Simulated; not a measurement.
**LaMgO3: single point with PBE**

The system is LaMgO3.

```xyz
5
Lattice="3.9458 0.0000 0.0000 0.0000 3.9458 0.0000 0.0000 0.0000 3.9458" Properties=species:S:1:pos:R:3 pbc="T T T"
La   -0.0131    0.0112    0.0246
Mg    1.9080    1.9843    2.0375
O    -0.0307    1.9796    1.9452
O     1.9872   -0.0153    1.9658
O     1.9524    1.9615    0.0069
```

The cell comes from a database or a generator and needn't be the stable form of this composition.

The cell isn't the ideal one: atoms moved at random, drawn with an rms of 0.05 Å.

```json
{
  "Program": "unnamed code",
  "Task": "single point",
  "Functional": "PBE",
  "Potentials or basis": "built-in PAW",
  "Cutoff": "420 eV (not typed: the program's choice for these potentials)",
  "k mesh": "7 × 7 × 7",
  "Occupations": "fermi-dirac, width 0.05 eV",
  "Spin": "no spin polarisation"
}
```

```yaml
Pressure: -0.2 GPa
Largest_force: 1.195 eV/Å
Band_gap_on_the_k_mesh: none (metal or under the smearing width)
```

Forces on the atoms (eV/Å):
```
La  -0.187  0.012  0.210
Mg   0.643 -0.342 -0.947
O   -0.225 -0.063  0.089
O   -0.142  0.434  0.061
O   -0.090 -0.040  0.588
```

Stress tensor (GPa, compression positive):
```
-0.34  0.11  0.18
 0.11 -0.40 -0.12
 0.18 -0.12  0.20
```

Levels at points of the mesh, in eV from the Fermi level:
```csv
k point,band 18,band 19,band 20,band 21,band 22,band 23
"(0.00, 0.00, 0.00)",0.23,0.23,0.24,3.48,3.48,4.03
```

Wall time 26 s on 2 threads of Intel(R) Xeon(R) Processor @ 2.50GHz (Skylake/Cascade Lake), with other jobs on the host, peak memory 0.58 GiB.

Caveat: the pressure holds a Pulay correction of +0.6 GPa for the finite cutoff; an odd number of electrons without spin polarisation forces a metal; a magnetic or distorted state may lie lower. Spin-orbit coupling is left out, which matters for the levels of La.
